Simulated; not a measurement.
# BeBH₃ (singlet): one geometry, many settings at distance B1–Be2 = 3.067 Å

Aim: run BeBH₃ (singlet) at one geometry under a spread of methods and options, and see what each costs and gives.

The runs use an electronic-structure code, Gaussian basis; the settings change from run to run.

18 further runs of the same task are left out: 4 for a mislabelled method, 10 that didn't finish, 4 set aside as unsound or not needed.

## (1) The system

The geometry derives from a PBE0/def2-TZVP stationary point (not a proven minimum). One bond is set to the value named and the two fragments are kept rigid.

5 atoms, charge 0, spin multiplicity 1.

Atoms are counted from 1 here; the program's logs count them from 0.

Bond lengths: B1–H3 1.202 Å, B1–H4 1.202 Å, Be2–H5 1.341 Å. Angles: H3–B1–H4 113.2°.

## (2) CCSDT(Q) on RHF/6-31G

The input, in.yaml:

```yaml
crystal:
  periodic: [false, false, false]
  atoms:
    - {symbol: B, position_ang: [0.000000, 0.000000, 1.345882]}
    - {symbol: Be, position_ang: [0.000000, 0.000000, -1.721118]}
    - {symbol: H, position_ang: [0.000000, 1.003181, 2.007738]}
    - {symbol: H, position_ang: [0.000000, -1.003180, 2.007738]}
    - {symbol: H, position_ang: [0.000000, 0.000000, -3.062347]}
basis:
  gaussian: {orbitals: 6-31G}
magnetization: {spin_polarized: false}
correlation: {method: ccsdt_q, electrons: all}
```

Command:

```bash
$ dft run in.yaml --threads 1 --pin off --events-out ev --progress --plain --max-ram 2393MiB
```

Output:

```text
Functional definition: HF
  name "HF"
  cite "Fock, Z. Phys. 61, 126 (1930) doi:10.1007/BF01340294"
  parent pbe
  exchange = exact_x
  correlation = 0
542 factors; integrals over basis functions are off by at most 2.5e-7 eV
mean field evaluation 1: about -1111.3660 eV, gradient 1.1e1 eV
mean field evaluation 2: about -1111.3606 eV, gradient 1.1e1 eV
mean field evaluation 4: about -1112.5072 eV, gradient 5.8e-1 eV
mean field evaluation 8: about -1112.5083 eV, gradient 1.8e-4 eV
mean field evaluation 16: about -1112.5083 eV, gradient 1.6e-6 eV
mean field -1112.50825844 eV, -40.8839244124 hartree, gradient 1.6e-6 eV, S^2 0.000000; 0 other end points of the search recorded, 0 dependent functions left out; unrestricted orbitals would lower it
reference -1112.50825844 eV, -40.8839244124 hartree; 6, 6 occupied and 18, 18 virtual orbitals, 542 factors
second order -2.25341401 eV of doubles, -0.00000000 eV of singles
cycle   1  -2.78242444 eV  change   -5.3e-1 eV  update   8.3e-2
cycle   2  -3.20825361 eV  change   -4.3e-1 eV  update   4.6e-2
cycle   3  -3.24048515 eV  change   -3.2e-2 eV  update   1.5e-2
cycle   4  -3.24886030 eV  change   -8.4e-3 eV  update   6.8e-3
cycle   5  -3.25136081 eV  change   -2.5e-3 eV  update   2.4e-3
cycle   6  -3.25134736 eV  change    1.3e-5 eV  update   1.2e-3
cycle   7  -3.25170714 eV  change   -3.6e-4 eV  update   5.1e-4
cycle   8  -3.25204637 eV  change   -3.4e-4 eV  update   2.3e-4
cycle   9  -3.25208301 eV  change   -3.7e-5 eV  update   7.4e-5
cycle  10  -3.25202682 eV  change    5.6e-5 eV  update   3.1e-5
cycle  11  -3.25202423 eV  change    2.6e-6 eV  update   1.4e-5
cycle  12  -3.25202944 eV  change   -5.2e-6 eV  update   4.9e-6
cycle  13  -3.25203215 eV  change   -2.7e-6 eV  update   2.5e-6
cycle  14  -3.25203501 eV  change   -2.9e-6 eV  update   9.8e-7
cycle  15  -3.25203525 eV  change   -2.4e-7 eV  update   3.6e-7
perturbative correction -0.00435062 eV, -0.0001598824 hartree
Total energy: -1115.76464432 eV, -41.0035943862 hartree
```

It took 1.5 s on 1 thread of Arm Neoverse V1, shared host.

From the report: correlation -3.2564 eV; T1 0.014; largest double amplitude 0.26.

## (3) CISD/cc-pVDZ

in.yaml, as its differences from that of step 2:

```diff
@@ -9,4 +9,5 @@
 basis:
-  gaussian: {orbitals: 6-31G}
-magnetization: {spin_polarized: false}
-correlation: {method: ccsdt_q, electrons: all}
+  gaussian: {orbitals: cc-pVDZ}
+correlation: {active_space: {ras: {orbitals: [6, 0, 37], electrons: 12, max_holes: 2, max_particles: 2}, fixed_orbitals: true}}
+accuracy: high
+scf: {lower_state_search: off}
```

Same command.

Output:

```text
Functional definition: HF
  name "HF"
  cite "Fock, Z. Phys. 61, 126 (1930) doi:10.1007/BF01340294"
  parent pbe
  exchange = exact_x
  correlation = 0
these checks for a lower state are left out or cut short: stability, starts, cluster_reference, orbital_swaps, neighbouring_geometries, increment
897 factors; integrals over basis functions are off by at most 3.1e-9 eV
mean field evaluation 1: about -1111.7608 eV, gradient 1.2e1 eV
mean field evaluation 2: about -1111.7808 eV, gradient 1.2e1 eV
mean field evaluation 4: about -1113.0601 eV, gradient 1.0e0 eV
mean field evaluation 8: about -1113.0668 eV, gradient 8.7e-4 eV
mean field -1113.06682083 eV, -40.9044512017 hartree, gradient 8.2e-8 eV, S^2 0.000000; 0 other end points of the search recorded, 0 dependent functions left out
reference -1113.06682083 eV, -40.9044512017 hartree; 6, 6 occupied and 37, 37 virtual orbitals, 897 factors
state -1117.24482804 eV, -41.0579901348 hartree
Total energy: -1117.24482804 eV, -41.0579901348 hartree
Checks for a lower state left out: stability, starts, cluster_reference, orbital_swaps, neighbouring_geometries, increment
```

It took 1.3 s on 1 thread of Arm Neoverse V1, shared host.

From the report: 20,775 determinants.

## (4) CISD/def2-SVP

in.yaml, as its differences from that of step 3:

```diff
@@ -9,5 +9,4 @@
 basis:
-  gaussian: {orbitals: cc-pVDZ}
-correlation: {active_space: {ras: {orbitals: [6, 0, 37], electrons: 12, max_holes: 2, max_particles: 2}, fixed_orbitals: true}}
+  gaussian: {orbitals: def2-SVP}
+correlation: {active_space: {ras: {orbitals: [4, 0, 32], electrons: 8, max_holes: 2, max_particles: 2}, fixed_orbitals: true}}
 accuracy: high
-scf: {lower_state_search: off}
```

Same command.

Output:

```text
Functional definition: HF
  name "HF"
  cite "Fock, Z. Phys. 61, 126 (1930) doi:10.1007/BF01340294"
  parent pbe
  exchange = exact_x
  correlation = 0
834 factors; integrals over basis functions are off by at most 6.3e-9 eV
mean field evaluation 1: about -1110.8905 eV, gradient 1.2e1 eV
mean field evaluation 2: about -1110.8885 eV, gradient 1.2e1 eV
mean field evaluation 4: about -1112.1068 eV, gradient 8.9e-1 eV
mean field evaluation 8: about -1112.1121 eV, gradient 3.1e-4 eV
mean field -1112.11213101 eV, -40.8693669980 hartree, gradient 3.0e-8 eV, S^2 0.000000; 0 other end points of the search recorded, 0 dependent functions left out
reference -1112.11213101 eV, -40.8693669980 hartree; 6, 6 occupied and 32, 32 virtual orbitals, 834 factors
state -1116.00076585 eV, -41.0122716924 hartree
Total energy: -1116.00076585 eV, -41.0122716924 hartree
```

It took 0.87 s on 1 thread of Arm Neoverse V1, shared host.

From the report: 6,817 determinants.

## (5) BCCD on RHF/cc-pVDZ

in.yaml, as its differences from that of step 4:

```diff
@@ -9,4 +9,5 @@
 basis:
-  gaussian: {orbitals: def2-SVP}
-correlation: {active_space: {ras: {orbitals: [4, 0, 32], electrons: 8, max_holes: 2, max_particles: 2}, fixed_orbitals: true}}
-accuracy: high
+  gaussian: {orbitals: cc-pVDZ}
+magnetization: {spin_polarized: false}
+correlation: {method: bccd, electrons: all, diis_vectors: 2}
+output: {forces: true}
```

The command is unchanged.

Output:

```text
Functional definition: HF
  name "HF"
  cite "Fock, Z. Phys. 61, 126 (1930) doi:10.1007/BF01340294"
  parent pbe
  exchange = exact_x
  correlation = 0
393 factors; integrals over basis functions are off by at most 1.1e-3 eV
mean field evaluation 1: about -1111.7598 eV, gradient 1.2e1 eV
mean field evaluation 2: about -1111.7801 eV, gradient 1.2e1 eV
mean field evaluation 4: about -1113.0611 eV, gradient 1.0e0 eV
mean field evaluation 8: about -1113.0668 eV, gradient 8.5e-4 eV
mean field evaluation 16: about -1113.0668 eV, gradient 6.6e-2 eV
mean field -1113.06679472 eV, -40.9044502423 hartree, gradient 7.4e-6 eV, S^2 0.000000; 0 other end points of the search recorded, 0 dependent functions left out; unrestricted orbitals would lower it
reference -1113.06679472 eV, -40.9044502423 hartree; 6, 6 occupied and 37, 37 virtual orbitals, 393 factors
second order -3.47814023 eV of doubles, -0.00000000 eV of singles
cycle   1  -4.17142521 eV  change   -6.9e-1 eV  update   7.8e-2
cycle   2  -4.48341832 eV  change   -3.1e-1 eV  update   3.5e-2
cycle   3  -4.50289090 eV  change   -1.9e-2 eV  update   1.1e-2
cycle   4  -4.50428645 eV  change   -1.4e-3 eV  update   4.0e-3
cycle   5  -4.50281496 eV  change    1.5e-3 eV  update   1.5e-3
cycle   6  -4.50157143 eV  change    1.2e-3 eV  update   5.5e-4
cycle   7  -4.50088973 eV  change    6.8e-4 eV  update   2.6e-4
cycle   8  -4.50067214 eV  change    2.2e-4 eV  update   1.3e-4
cycle   9  -4.50060392 eV  change    6.8e-5 eV  update   6.3e-5
cycle  10  -4.50057414 eV  change    3.0e-5 eV  update   3.3e-5
cycle  11  -4.50056747 eV  change    6.7e-6 eV  update   1.5e-5
cycle  12  -4.50056559 eV  change    1.9e-6 eV  update   7.7e-6
cycle  13  -4.50056427 eV  change    1.3e-6 eV  update   4.3e-6
the calculation of the forces begins
Total energy: -1117.56735899 eV, -41.0698429285 hartree
Atom 0 at     0.000000     0.000000     1.345882 Å, force     0.000000    -0.000000    -1.406615 eV/Å
Atom 1 at     0.000000     0.000000    -1.721118 Å, force    -0.000000     0.000000     2.065852 eV/Å
Atom 2 at     0.000000     1.003181     2.007738 Å, force    -0.000000     0.479564    -0.305529 eV/Å
Atom 3 at     0.000000    -1.003180     2.007738 Å, force    -0.000000    -0.479564    -0.305529 eV/Å
Atom 4 at     0.000000     0.000000    -3.062347 Å, force    -0.000000    -0.000000    -0.048179 eV/Å
Dipole moment:     0.000000     0.000000    -0.075554 e Å
```

It took 1.2 s on 1 thread of Arm Neoverse V1, shared host.

From the report: correlation -4.5006 eV; largest double amplitude 0.20.

## (6) NEVPT4(SD)(4,2)/STO-3G

in.yaml, as its differences from that of step 5:

```diff
@@ -9,5 +9,3 @@
 basis:
-  gaussian: {orbitals: cc-pVDZ}
-magnetization: {spin_polarized: false}
-correlation: {method: bccd, electrons: all, diis_vectors: 2}
-output: {forces: true}
+  gaussian: {orbitals: STO-3G}
+correlation: {method: fic_nevpt4_sd, electrons: outside_noble_gas, active_space: {window: {electrons: 4, orbitals: 2}}}
```

The command is unchanged.

Output:

```text
Functional definition: HF
  name "HF"
  cite "Fock, Z. Phys. 61, 126 (1930) doi:10.1007/BF01340294"
  parent pbe
  exchange = exact_x
  correlation = 0
157 factors; integrals over basis functions are off by at most 1.8e-3 eV
mean field evaluation 1: about -1094.6984 eV, gradient 1.6e1 eV
mean field evaluation 2: about -1094.8155 eV, gradient 1.6e1 eV
mean field evaluation 4: about -1097.0391 eV, gradient 1.9e0 eV
mean field evaluation 8: about -1097.0649 eV, gradient 2.2e-4 eV
mean field evaluation 16: about -1087.6307 eV, gradient 2.9e-2 eV
mean field evaluation 32: about -1087.6306 eV, gradient 3.1e-2 eV
mean field -1097.06492733 eV, -40.3163924619 hartree, gradient 5.3e-6 eV, S^2 0.000000; 3 other end points of the search recorded, 0 dependent functions left out; unrestricted orbitals would lower it
reference -1097.06492733 eV, -40.3163924619 hartree; 6, 6 occupied and 7, 7 virtual orbitals, 157 factors
state -1097.06492733 eV, -40.3163924619 hartree
state -1097.06492733 eV, -40.3163924619 hartree; corrected -1099.99183051 eV, -40.4239541701 hartree
WARN: 2 active orbitals are nearly empty or full. The corrections depend on them more than the energy does, and are more stable in an active space without them
Total energy: -1099.99183051 eV, -40.4239541701 hartree
```

It took 0.21 s on 1 thread of Arm Neoverse V1, shared host.

From the report: 1 determinant; active occupations 2.00, 2.00. The report marks this result as in doubt.

## (7) NEVPT2(4,3)/def2-SVP

in.yaml, as its differences from that of step 6:

```diff
@@ -9,3 +9,4 @@
 basis:
-  gaussian: {orbitals: STO-3G}
-correlation: {method: fic_nevpt4_sd, electrons: outside_noble_gas, active_space: {window: {electrons: 4, orbitals: 2}}}
+  gaussian: {orbitals: def2-SVP}
+correlation: {method: sc_nevpt2, electrons: outside_noble_gas, active_space: {window: {electrons: 4, orbitals: 3}}}
+scf: {lower_state_search: light}
```

Same command.

Output:

```text
Functional definition: HF
  name "HF"
  cite "Fock, Z. Phys. 61, 126 (1930) doi:10.1007/BF01340294"
  parent pbe
  exchange = exact_x
  correlation = 0
429 factors; integrals over basis functions are off by at most 8.7e-4 eV
mean field evaluation 1: about -1110.8357 eV, gradient 1.2e1 eV
mean field evaluation 2: about -1110.8621 eV, gradient 1.2e1 eV
mean field evaluation 4: about -1112.1068 eV, gradient 9.2e-1 eV
mean field evaluation 8: about -1112.1121 eV, gradient 3.7e-2 eV
mean field -1112.11212953 eV, -40.8693669436 hartree, gradient 1.3e-6 eV, S^2 0.000000; 0 other end points of the search recorded, 0 dependent functions left out; unrestricted orbitals would lower it
reference -1112.11212953 eV, -40.8693669436 hartree; 6, 6 occupied and 32, 32 virtual orbitals, 429 factors
state -1113.01939030 eV, -40.9027081619 hartree
state -1113.01939030 eV, -40.9027081619 hartree; corrected -1115.55743261 eV, -40.9959794965 hartree
Total energy: -1115.55743261 eV, -40.9959794965 hartree
```

Run time: 0.54 s. Hardware: 1 thread of Arm Neoverse V1, shared host.

From the report: 9 determinants; active occupations 2.00, 1.84, 0.16.

## (8) CISD/aug-cc-pVDZ

in.yaml, as its differences from that of step 7:

```diff
@@ -9,4 +9,3 @@
 basis:
-  gaussian: {orbitals: def2-SVP}
-correlation: {method: sc_nevpt2, electrons: outside_noble_gas, active_space: {window: {electrons: 4, orbitals: 3}}}
-scf: {lower_state_search: light}
+  gaussian: {orbitals: aug-cc-pVDZ}
+correlation: {active_space: {ras: {orbitals: [4, 0, 67], electrons: 8, max_holes: 2, max_particles: 2}, fixed_orbitals: true}}
```

Same command.

Output:

```text
Functional definition: HF
  name "HF"
  cite "Fock, Z. Phys. 61, 126 (1930) doi:10.1007/BF01340294"
  parent pbe
  exchange = exact_x
  correlation = 0
689 factors; integrals over basis functions are off by at most 1.1e-3 eV
mean field evaluation 1: about -1111.3864 eV, gradient 1.4e1 eV
mean field evaluation 2: about -1111.3971 eV, gradient 1.4e1 eV
mean field evaluation 4: about -1113.0821 eV, gradient 1.7e0 eV
mean field evaluation 8: about -1113.1092 eV, gradient 7.7e-4 eV
mean field evaluation 16: about -1106.5398 eV, gradient 2.2e-1 eV
mean field evaluation 32: about -1107.0765 eV, gradient 3.6e0 eV
mean field -1113.10918039 eV, -40.9060078868 hartree, gradient 9.2e-6 eV, S^2 0.000000; 4 other end points of the search recorded, 0 dependent functions left out
reference -1113.10918039 eV, -40.9060078868 hartree; 6, 6 occupied and 67, 67 virtual orbitals, 689 factors
state -1117.35406103 eV, -41.0620043730 hartree
Total energy: -1117.35406103 eV, -41.0620043730 hartree
```

It took 2.6 s on 1 thread of Arm Neoverse V1, shared host.

From the report: 29,079 determinants.

## (9) MP2 on RHF/cc-pVDZ

in.yaml, as its differences from that of step 8:

```diff
@@ -9,3 +9,5 @@
 basis:
-  gaussian: {orbitals: aug-cc-pVDZ}
-correlation: {active_space: {ras: {orbitals: [4, 0, 67], electrons: 8, max_holes: 2, max_particles: 2}, fixed_orbitals: true}}
+  gaussian: {orbitals: cc-pVDZ}
+magnetization: {spin_polarized: false}
+correlation: {method: mp2, electrons: outside_noble_gas}
+scf: {lower_state_search: off}
```

Launched as before.

Output:

```text
Functional definition: HF
  name "HF"
  cite "Fock, Z. Phys. 61, 126 (1930) doi:10.1007/BF01340294"
  parent pbe
  exchange = exact_x
  correlation = 0
these checks for a lower state are left out or cut short: stability, starts, cluster_reference, orbital_swaps, neighbouring_geometries, increment
393 factors; integrals over basis functions are off by at most 1.1e-3 eV
mean field evaluation 1: about -1111.7598 eV, gradient 1.2e1 eV
mean field evaluation 2: about -1111.7801 eV, gradient 1.2e1 eV
mean field evaluation 4: about -1113.0611 eV, gradient 1.0e0 eV
mean field evaluation 8: about -1113.0668 eV, gradient 8.5e-4 eV
mean field -1113.06679472 eV, -40.9044502423 hartree, gradient 7.4e-6 eV, S^2 0.000000; 0 other end points of the search recorded, 0 dependent functions left out
2 core orbitals not correlated: weight in the atoms' cores, before any rotation towards them, 1.000 or more for the frozen orbitals, at most 0.000 for the correlated occupied ones
reference -1113.06679472 eV, -40.9044502423 hartree; 4, 4 occupied and 37, 37 virtual orbitals, 393 factors
second order -3.41427698 eV of doubles, -0.00000000 eV of singles
Total energy: -1116.48107170 eV, -41.0299226069 hartree
Checks for a lower state left out: stability, starts, cluster_reference, orbital_swaps, neighbouring_geometries, increment
```

It took 0.15 s on 1 thread of Arm Neoverse V1, shared host.

## (10) CCSDT on RHF/def2-SVP

in.yaml, as its differences from that of step 9:

```diff
@@ -9,5 +9,5 @@
 basis:
-  gaussian: {orbitals: cc-pVDZ}
+  gaussian: {orbitals: def2-SVP}
 magnetization: {spin_polarized: false}
-correlation: {method: mp2, electrons: outside_noble_gas}
-scf: {lower_state_search: off}
+correlation: {method: ccsdt, electrons: outside_noble_gas, diis_vectors: 12}
+output: {forces: true}
```

Launched as before.

Output:

```text
Functional definition: HF
  name "HF"
  cite "Fock, Z. Phys. 61, 126 (1930) doi:10.1007/BF01340294"
  parent pbe
  exchange = exact_x
  correlation = 0
725 factors; integrals over basis functions are off by at most 2.5e-7 eV
mean field evaluation 1: about -1110.8905 eV, gradient 1.2e1 eV
mean field evaluation 2: about -1110.8885 eV, gradient 1.2e1 eV
mean field evaluation 4: about -1112.1068 eV, gradient 8.9e-1 eV
mean field evaluation 8: about -1112.1121 eV, gradient 3.1e-4 eV
mean field evaluation 16: about -1112.1121 eV, gradient 2.9e-6 eV
mean field -1112.11213100 eV, -40.8693669976 hartree, gradient 2.9e-6 eV, S^2 0.000000; 0 other end points of the search recorded, 0 dependent functions left out; unrestricted orbitals would lower it
2 core orbitals not correlated: weight in the atoms' cores, before any rotation towards them, 1.000 or more for the frozen orbitals, at most 0.000 for the correlated occupied ones
reference -1112.11213100 eV, -40.8693669976 hartree; 4, 4 occupied and 32, 32 virtual orbitals, 725 factors
second order -3.19151123 eV of doubles, -0.00000000 eV of singles
cycle   1  -3.83300942 eV  change   -6.4e-1 eV  update   8.4e-2
cycle   2  -4.23967704 eV  change   -4.1e-1 eV  update   4.4e-2
cycle   3  -4.31285845 eV  change   -7.3e-2 eV  update   1.8e-2
cycle   4  -4.31355373 eV  change   -7.0e-4 eV  update   7.8e-3
cycle   5  -4.31628587 eV  change   -2.7e-3 eV  update   2.3e-3
cycle   6  -4.31678387 eV  change   -5.0e-4 eV  update   1.1e-3
cycle   7  -4.31683773 eV  change   -5.4e-5 eV  update   4.5e-4
cycle   8  -4.31719014 eV  change   -3.5e-4 eV  update   2.1e-4
cycle   9  -4.31731257 eV  change   -1.2e-4 eV  update   8.8e-5
cycle  10  -4.31726052 eV  change    5.2e-5 eV  update   3.7e-5
cycle  11  -4.31723820 eV  change    2.2e-5 eV  update   1.5e-5
cycle  12  -4.31724346 eV  change   -5.3e-6 eV  update   6.5e-6
cycle  13  -4.31724720 eV  change   -3.7e-6 eV  update   2.4e-6
cycle  14  -4.31724600 eV  change    1.2e-6 eV  update   1.0e-6
cycle  15  -4.31724577 eV  change    2.3e-7 eV  update   4.6e-7
the calculation of the forces begins
Total energy: -1116.42937677 eV, -41.0280228532 hartree
Atom 0 at     0.000000     0.000000     1.345882 Å, force    -0.000000     0.000000    -1.182176 eV/Å
Atom 1 at     0.000000     0.000000    -1.721118 Å, force     0.000000     0.000000     1.806944 eV/Å
Atom 2 at     0.000000     1.003181     2.007738 Å, force     0.000000     0.436068    -0.319641 eV/Å
Atom 3 at     0.000000    -1.003180     2.007738 Å, force     0.000000    -0.436068    -0.319641 eV/Å
Atom 4 at     0.000000     0.000000    -3.062347 Å, force    -0.000000    -0.000000     0.014514 eV/Å
Dipole moment:    -0.000000    -0.000000    -0.079357 e Å
```

Run time: 7.5 s. Hardware: 1 thread of Arm Neoverse V1, shared host.

From the report: correlation -4.3172 eV; T1 0.018; largest double amplitude 0.21.

## (11) All runs side by side

 † marks a result that the program doubts.

```
                   level         correlated  functions  energy (eV)    time
   CCSDT(Q) on RHF/6-31G                all         24   -1115.7646   1.5 s
            CISD/cc-pVDZ                all         43   -1117.2448   1.3 s
           CISD/def2-SVP  outside noble gas         38   -1116.0008  0.87 s
     BCCD on RHF/cc-pVDZ                all         43   -1117.5674   1.2 s
NEVPT4(SD)(4,2)/STO-3G †  outside noble gas         13   -1099.9918  0.21 s
    NEVPT2(4,3)/def2-SVP  outside noble gas         38   -1115.5574  0.54 s
        CISD/aug-cc-pVDZ            valence         73   -1117.3541   2.6 s
      MP2 on RHF/cc-pVDZ  outside noble gas         43   -1116.4811  0.15 s
   CCSDT on RHF/def2-SVP  outside noble gas         38   -1116.4294   7.5 s
```

## (12) What came out

```
quantity                         value
    runs                             9
quickest    MP2 on RHF/cc-pVDZ, 0.15 s
 slowest  CCSDT on RHF/def2-SVP, 7.5 s
```

**Reading.** Total energies in different bases, with other cores or another treatment of relativity can't be set against each other. CCSDT on RHF/def2-SVP took 50 times as long as MP2 on RHF/cc-pVDZ; the jobs differ in more than the method.
